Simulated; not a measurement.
Run this with the Python package of the program (0.2.0) and show what comes out.

The script reads `lico2of3.yaml`:
```yaml
crystal:
  lattice:
    - [3.013517, 1.739855, 5.055784]
    - [-3.013517, 1.739855, 5.055784]
    - [0.0, -3.47971, 5.055784]
  atoms:
    - { symbol: Li, position: [0.500945, 0.500945, 0.500945] }
    - { symbol: Li, position: [0.860545, 0.860545, 0.860545] }
    - { symbol: Co, position: [0.98975, 0.503542, 0.503542], spin: 2.5 }
    - { symbol: Co, position: [0.503542, 0.98975, 0.503542], spin: 2.5 }
    - { symbol: Co, position: [0.146411, 0.146411, 0.146411], spin: 2.5 }
    - { symbol: Co, position: [0.503542, 0.503542, 0.98975], spin: 2.5 }
    - { symbol: O, position: [0.271442, 0.271442, 0.271442] }
    - { symbol: O, position: [0.73142, 0.73142, 0.73142] }
    - { symbol: F, position: [0.258701, 0.742937, 0.258701] }
    - { symbol: F, position: [0.742937, 0.258701, 0.258701] }
    - { symbol: F, position: [0.258701, 0.258701, 0.742937] }
    - { symbol: F, position: [0.259218, 0.736423, 0.736423] }
    - { symbol: F, position: [0.736423, 0.736423, 0.259218] }
    - { symbol: F, position: [0.736423, 0.259218, 0.736423] }
magnetization:
  spin_polarized: true
kpoints:
  mp_grid: { kspacing: 0.3 }
hamiltonian:
  xc: lda
scf:
  occupations: { method: gaussian, width: 0.15 }
basis:
  ecutwfc: "31 Ry"
output:
  forces: true
  stress: true
  eigenvalues: true
```

`convert_lico2of3.py`
```python
# -*- coding: utf-8 -*-
import dft


def main():
    job = dft.Calculation.from_yaml("lico2of3.yaml")
    print(job.to_python())


if __name__ == "__main__":
    main()
```

`python convert_lico2of3.py` gives:
```text
(
    az.Lattice.of(((3.013517, 1.739855, 5.055784), (-3.013517, 1.739855, 5.055784), (0.0, -3.47971, 5.055784)))
    .atom("Li", (0.500945, 0.500945, 0.500945))
    .atom("Li", (0.860545, 0.860545, 0.860545))
    .atom("Co", (0.98975, 0.503542, 0.503542), moment=2.5)
    .atom("Co", (0.503542, 0.98975, 0.503542), moment=2.5)
    .atom("Co", (0.146411, 0.146411, 0.146411), moment=2.5)
    .atom("Co", (0.503542, 0.503542, 0.98975), moment=2.5)
    .atom("O", (0.271442, 0.271442, 0.271442))
    .atom("O", (0.73142, 0.73142, 0.73142))
    .atom("F", (0.258701, 0.742937, 0.258701))
    .atom("F", (0.742937, 0.258701, 0.258701))
    .atom("F", (0.258701, 0.258701, 0.742937))
    .atom("F", (0.259218, 0.736423, 0.736423))
    .atom("F", (0.736423, 0.736423, 0.259218))
    .atom("F", (0.736423, 0.259218, 0.736423))
    .calculation()
    .basis(cutoff=421.77648681281397)
    .kpoints(spacing=0.3)
    .functional("lda")
    .spin("collinear")
    .occupations(method="gaussian", width=0.15)
    .forces()
    .stress()
    .band_table(publish=True)
)
```

The input is only written out: it wasn't run, and its settings aren't tested. The structure comes from a database and needn't be a stable phase.

(A comment or docstring line of the script was reworded after the run, the code is as it ran.)

Cost: the run behind this (14 atoms in its input) needed 0.3 s (wall time) on one thread of Arm Neoverse V2. The host was shared, so the time is rough. The program was a development build.
